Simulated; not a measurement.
## Si2Ru: the effect of functional

Crystal: Si2Ru.

```
Ru Si
1.0
     0.00000    2.80289    2.80289
     2.80289    0.00000    2.80289
     2.80289    2.80289    0.00000
Ru Si
1 2
Cartesian
  0.0000 0.0000 0.0000
  4.2043 4.2043 4.2043
  1.4014 1.4014 1.4014
```

The cell comes from a database or a generator and needn't be the stable form of this composition.

The cell isn't the ideal one: volume scaled by 0.96.

Alike in all runs:

```yaml
Program: an electronic-structure code
Task: single point
Potentials_or_basis: all-electron LAPW, scalar-relativistic
Cutoff: 253 eV (chosen from the basis error)
Basis_error_allowed: 0.002 eV/atom
k_mesh: 8 × 8 × 8
Occupations: fermi-dirac, width 0.05 eV
Spin: no spin polarisation
```

```csv
functional,pressure (GPa)
LDA,?
PBEsol,2.3
r2SCAN,3.2
```

Question: What does the run with functional LDA give?

Answer: Pressure -0.9 GPa.

Time and hardware: 3 timed runs behind this (inputs of 3 atoms) took 7.8 to 10 s of wall time each, on 2 threads of Arm Neoverse N1. The hosts were shared, and the program was a development build.
